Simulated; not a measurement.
# CH6BNSi: reading failed and doubtful runs

Aim: try 3 inputs for CH6BNSi as typed, read how each ends, and find what has to change.

Computed with an electronic-structure code, Gaussian basis. Level: the settings change from run to run.

### Step 1. The geometry

The geometry comes from an earlier relaxation with PBE0-D4 in a triple-zeta def2 set; it is a stationary point, not always the lowest conformer.

10 atoms, charge 0, spin multiplicity 1.

Atoms are counted from 1 here; the program's logs count them from 0.

Bond lengths: N1–C2 1.482 Å, N1–B3 1.574 Å, N1–H5 1.014 Å, N1–H6 1.012 Å, C2–B3 1.599 Å, C2–Si4 1.854 Å, C2–H7 1.082 Å, B3–Si4 1.943 Å, B3–H8 1.190 Å, Si4–H9 1.494 Å, Si4–H10 1.481 Å. Angles: C2–N1–B3 63.0°, C2–N1–H5 119.1°, C2–N1–H6 114.9°, B3–N1–H5 125.5°, B3–N1–H6 115.0°, H5–N1–H6 111.4°, N1–C2–B3 61.3°, N1–C2–Si4 101.2°, N1–C2–H7 117.2°, B3–C2–Si4 68.0°, B3–C2–H7 136.7°, Si4–C2–H7 140.9°, N1–B3–C2 55.7°, N1–B3–Si4 94.2°, N1–B3–H8 120.1°, C2–B3–Si4 62.2°, C2–B3–H8 134.8°, Si4–B3–H8 145.6° and more.

### Step 2. Try 1

in.yaml

```yaml
crystal:
  periodic: [false, false, false]
  atoms:
    - {symbol: N, position_ang: [-1.132865, 2.253813, 0.684386]}
    - {symbol: C, position_ang: [1.970783, 0.186669, 0.638131]}
    - {symbol: B, position_ang: [-1.471728, -0.769459, 1.334477]}
    - {symbol: Si, position_ang: [1.175816, -2.333100, -2.241089]}
    - {symbol: H, position_ang: [-1.843335, 3.389817, -1.567119]}
    - {symbol: H, position_ang: [-1.632855, 4.173714, 2.297967]}
    - {symbol: H, position_ang: [3.761779, 1.504212, 2.230467]}
    - {symbol: H, position_ang: [-2.840804, -2.030706, 3.616894]}
    - {symbol: H, position_ang: [0.579810, -1.057264, -5.051309]}
    - {symbol: H, position_ang: [2.694386, -4.234174, -2.545407]}
basis:
  gaussian: {orbitals: aug-cc-pVDZ}
hamiltonian: {xc: {name: PBE-QIDH}}
output: {forces: true}
```

On the command line:

```console
dft run in.yaml --threads 2 --pin off --events-out ev --progress --plain --max-ram 4352MiB
```

Standard output:

```text
Functional definition: PBE-QIDH
  name "PBE-QIDH"
  cite "Brémond, Sancho-García, Pérez-Jiménez & Adamo, J. Chem. Phys. 141, 031101 (2014) doi:10.1063/1.4890314"
  cite "Perdew, Burke & Ernzerhof, Phys. Rev. Lett. 77, 3865 (1996) doi:10.1103/PhysRevLett.77.3865"
  parameter a = 3^(-1/3)
  parameter c = 1/3
  exchange = (1 - a)*pbe_x + a*exact_x
  correlation = (1 - c)*pbe_c + c*(mp2_os + mp2_ss)
1478 factors; integrals over basis functions are off by at most 4.8e-4 eV
mean field evaluation 1: about -11085.6733 eV, gradient 7.9e1 eV
mean field evaluation 2: about -11085.6748 eV, gradient 7.9e1 eV
mean field evaluation 4: about -11074.2265 eV, gradient 9.1e1 eV
mean field evaluation 8: about -11113.9241 eV, gradient 7.8e0 eV
mean field evaluation 16: about -11115.1651 eV, gradient 8.0e-1 eV
mean field evaluation 32: about -11115.1932 eV, gradient 4.6e-1 eV
mean field evaluation 64: about -11115.2050 eV, gradient 7.8e-2 eV
mean field evaluation 96: about -11081.8501 eV, gradient 5.0e1 eV
mean field evaluation 128: about -11114.8327 eV, gradient 2.0e0 eV
mean field evaluation 160: about -11115.2073 eV, gradient 2.5e-1 eV
mean field evaluation 192: about -11115.1380 eV, gradient 1.2e0 eV
mean field -11115.21408017 eV, -408.4765832836 hartree, gradient 3.0e-6 eV, S^2 0.000000; 13 other end points of the search recorded, 0 dependent functions left out; unrestricted orbitals would lower it
8 core orbitals not correlated: weight in the atoms' cores, before any rotation towards them, 1.000 or more for the frozen orbitals, at most 0.000 for the correlated occupied ones
reference -11115.21412262 eV, -408.4765848437 hartree; 11, 11 occupied and 131, 131 virtual orbitals, 1478 factors
second order -24.07777357 eV of doubles, -0.00000000 eV of singles
the calculation of the forces begins
Total energy: -11123.24004715 eV, -408.7715321297 hartree
Atom 0 at    -1.132865     2.253813     0.684386 Å, force     0.079011     0.905265     4.584358 eV/Å
Atom 1 at     1.970783     0.186669     0.638131 Å, force     0.615492     0.989216     1.036288 eV/Å
Atom 2 at    -1.471728    -0.769459     1.334477 Å, force    -0.219022     0.277106     0.716886 eV/Å
Atom 3 at     1.175816    -2.333100    -2.241089 Å, force     1.268269    -1.236317    -1.453093 eV/Å
Atom 4 at    -1.843335     3.389817    -1.567119 Å, force    -0.605770     1.121404    -1.055527 eV/Å
Atom 5 at    -1.632855     4.173714     2.297967 Å, force     0.649414    -2.978430    -3.359508 eV/Å
Atom 6 at     3.761779     1.504212     2.230467 Å, force    -1.090894    -0.986161    -1.076696 eV/Å
Atom 7 at    -2.840804    -2.030706     3.616894 Å, force     0.562533     0.531447    -0.990612 eV/Å
Atom 8 at     0.579810    -1.057264    -5.051309 Å, force     0.354072    -0.701831     1.377533 eV/Å
Atom 9 at     2.694386    -4.234174    -2.545407 Å, force    -1.613105     2.078301     0.220372 eV/Å
Dipole moment:     0.047321    -0.026701     0.716408 e Å
```

Run time: 39 s. Hardware: 2 threads of AMD EPYC 7B13, shared host; peak memory 0.55 GiB.

What is wrong: The run converged, but a converged run isn't a right one. The geometry is stretched to more than twice its size. The shortest distance is 2.45 Å (Si4–H10), against 1.01 Å in the relaxed molecule. Its coordinates are also moved off the relaxed structure. Its energy is no property of the relaxed molecule. To mend it, use the relaxed coordinates.

### Step 3. Try 2

in.yaml

```yaml
crystal:
  periodic: [false, false, false]
  atoms:
    - {symbol: N, position_ang: [-1.412475, 1.887923, 0.653064]}
    - {symbol: C, position_ang: [1.501603, 1.190208, 0.253694]}
    - {symbol: B, position_ang: [-1.562469, -0.939933, 1.418636]}
    - {symbol: Si, position_ang: [0.740447, -2.207058, -2.604122]}
    - {symbol: H, position_ang: [-1.478156, 3.394973, -1.310168]}
    - {symbol: H, position_ang: [-1.894605, 3.443200, 2.503074]}
    - {symbol: H, position_ang: [3.869197, 1.418263, 1.534611]}
    - {symbol: H, position_ang: [-2.282127, -1.973625, 3.173109]}
    - {symbol: H, position_ang: [0.436107, -1.369171, -5.623137]}
    - {symbol: H, position_ang: [2.931368, -4.718089, -1.873111]}
basis:
  gaussian: {orbitals: ANO-RCC-VTZP}
hamiltonian: {xc: {name: rPW86-PBE}, dispersion: d3bj}
output: {forces: true}
```

The command is unchanged.

Standard output:

```text
Functional definition: rPW86-PBE
  name "rPW86-PBE"
  cite "Murray, Lee & Langreth, J. Chem. Theory Comput. 5, 2754 (2009) doi:10.1021/ct900365q"
  cite "Perdew, Burke & Ernzerhof, Phys. Rev. Lett. 77, 3865 (1996) doi:10.1103/PhysRevLett.77.3865"
  parent pbe
  exchange = rpw86_x
  correlation = pbe_c
1407 factors; their error is unknown
mean field evaluation 1: about -11129.8864 eV, gradient 1.1e2 eV
mean field evaluation 2: about -10752.6911 eV, gradient 2.2e2 eV
mean field evaluation 4: about -10957.0593 eV, gradient 1.9e2 eV
mean field evaluation 8: about -11170.1415 eV, gradient 3.9e1 eV
mean field evaluation 16: about -11176.5198 eV, gradient 2.1e-2 eV
mean field evaluation 32: about -11152.0522 eV, gradient 6.7e1 eV
mean field evaluation 64: about -11170.8986 eV, gradient 2.2e1 eV
mean field evaluation 96: about -11175.7468 eV, gradient 7.3e0 eV
mean field evaluation 128: about -11176.3831 eV, gradient 2.7e0 eV
mean field -11176.51975870 eV, -410.7295254152 hartree, gradient 1.9e-5 eV, S^2 0.000000; 8 other end points of the search recorded, 0 dependent functions left out
the calculation of the forces begins
reference -11176.52004630 eV, -410.7295359843 hartree; 19, 19 occupied and 189, 189 virtual orbitals, 1407 factors
Total energy: -11176.66760131 eV, -410.7349585307 hartree
Relativity: scalar
Atom 0 at    -1.412475     1.887923     0.653064 Å, force     0.712072     1.127710     0.142550 eV/Å
Atom 1 at     1.501603     1.190208     0.253694 Å, force     0.007198     0.176103     0.472097 eV/Å
Atom 2 at    -1.562469    -0.939933     1.418636 Å, force    -0.606292    -0.358142     1.598036 eV/Å
Atom 3 at     0.740447    -2.207058    -2.604122 Å, force     0.514541    -0.202085    -0.840487 eV/Å
Atom 4 at    -1.478156     3.394973    -1.310168 Å, force     0.061312    -1.005108     1.381640 eV/Å
Atom 5 at    -1.894605     3.443200     2.503074 Å, force     0.392078    -1.099269    -1.381846 eV/Å
Atom 6 at     3.869197     1.418263     1.534611 Å, force    -1.315144    -0.073585    -0.541448 eV/Å
Atom 7 at    -2.282127    -1.973625     3.173109 Å, force     0.727422     1.082838    -1.824105 eV/Å
Atom 8 at     0.436107    -1.369171    -5.623137 Å, force     0.160535    -0.394526     1.268347 eV/Å
Atom 9 at     2.931368    -4.718089    -1.873111 Å, force    -0.653723     0.746064    -0.274783 eV/Å
Dipole moment:    -0.226145    -0.332901    -0.150051 e Å
```

Run time: 30 s. Hardware: 2 threads of AMD EPYC 7B13, shared host; peak memory 0.47 GiB.

Diagnosis: It ended without an error, which proves nothing about the input. The geometry is stretched to more than twice its size. The shortest distance is 2.16 Å (B3–H8), against 1.01 Å in the relaxed molecule. Its coordinates are also moved off the relaxed structure. Its energy is no property of the relaxed molecule. Cure: use the relaxed coordinates.

### Step 4. Try 3

in.yaml

```yaml
crystal:
  periodic: [false, false, false]
  atoms:
    - {symbol: N, position_ang: [-0.511979, 1.055925, 0.316640]}
    - {symbol: C, position_ang: [0.721804, 0.234667, 0.307348]}
    - {symbol: B, position_ang: [-0.676502, -0.483333, 0.600745]}
    - {symbol: Si, position_ang: [0.304906, -1.026593, -0.985577]}
    - {symbol: H, position_ang: [-0.794336, 1.530687, -0.533309]}
    - {symbol: H, position_ang: [-0.619176, 1.654194, 1.126075]}
    - {symbol: H, position_ang: [1.559375, 0.594998, 0.889460]}
    - {symbol: H, position_ang: [-1.238632, -0.853061, 1.581760]}
    - {symbol: H, position_ang: [0.137837, -0.554546, -2.393364]}
    - {symbol: H, position_ang: [1.199802, -2.204139, -0.906879]}
basis:
  gaussian: {orbitals: ANO-RCC-VTZP}
magnetization: {spin_polarized: true, initial_magnetization: 2}
hamiltonian: {xc: {name: wB97X-V}}
kpoints: {mp_grid: {grid: [2, 2, 2]}}
output: {forces: true}
```

Same command.

Standard output:

```text
Error: invalid value for `basis.gaussian`: such a run doesn't read kpoints; remove what it names
```

It took 0.05 s on 2 threads of AMD EPYC 7B13, shared host.

Diagnosis: The program refused the input. The input holds a key that doesn't belong there. It also asks for charge 0 and multiplicity 3, another species or state than the molecule above. 

### Step 5. Summary

```
try                   level      ended                                                  cause    time
  1    PBE-QIDH/aug-cc-pVDZ  converged  the geometry is stretched to more than twice its size    39 s
  2  rPW86-PBE/ANO-RCC-VTZP  converged  the geometry is stretched to more than twice its size    30 s
  3    wB97X-V/ANO-RCC-VTZP    refused        the input holds a key that doesn't belong there  0.05 s
```

**Reading.** 2 converged, 1 refused. A refusal costs next to no computing time. The dangerous case is the input that converges on a wrong geometry, charge, spin, basis or grid: often only a look at the input shows it.
